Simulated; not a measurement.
Crystal: SrMg3.

```
CELL_PARAMETERS angstrom
3.48191 0.00000 0.00000
0.00000 5.44484 0.00000
0.00000 0.00000 6.30342
ATOMIC_POSITIONS crystal
Sr 0.50000 0.00000 0.16174
Mg 0.50000 0.50000 0.80855
Mg 0.00000 0.50000 0.37338
Mg 0.00000 0.00000 0.65633
```

The cell comes from a database or a generator and needn't be the stable form of this composition.

| Item | Value |
| --- | --- |
| Program | unnamed code |
| Task | single point |
| Functional | PBE |
| Potentials or basis | built-in PAW |
| Cutoff | 420 eV (not typed: the program's choice for these potentials) |
| k mesh | 8 × 5 × 4 |
| Occupations | fermi-dirac, width 0.05 eV |
| Spin | no spin polarisation |

On this cell: pressure 0.1 GPa; largest force 0.114 eV/Å; band gap on the k mesh none (metal or under the smearing width).

The same run follows on a disturbed copy (atoms moved at random, drawn with an rms of 0.05 Å):

```
Sr Mg
1.0
     3.48191    0.00000    0.00000
     0.00000    5.44484    0.00000
     0.00000    0.00000    6.30342
Sr Mg
1 3
Direct
  0.50850 0.99858 0.16222
  0.49645 0.50467 0.80016
  0.00319 0.49698 0.37459
  0.99534 0.00024 0.65358
```

Task: What does the disturbed cell give?

Result: The energy (extrapolated to zero smearing) moves by +0.5 meV/atom; pressure 0.2 GPa; largest force 0.142 eV/Å; band gap on the k mesh none (metal or under the smearing width).

Forces on the atoms (eV/Å):
```
Sr  -0.043  0.012 -0.135
Mg  -0.001 -0.049  0.040
Mg   0.008  0.030  0.054
Mg   0.036  0.007  0.042
```

Stress tensor (GPa, compression positive):
```
 1.17  0.01  0.15
 0.01 -0.22  0.10
 0.15  0.10 -0.47
```

Of two timed runs behind this (PBE single point; inputs of 4 atoms), the shorter needed 7.3 s of wall time and the longer 9.3 s, on 2 threads of Arm Neoverse V1. Launch command: `dft run input.yaml --threads 2 --pin off --max-ram 5120MiB --backend cpu --events-out ev --progress --plain --runs-dir out`. The hosts were shared, and the program was a development build.
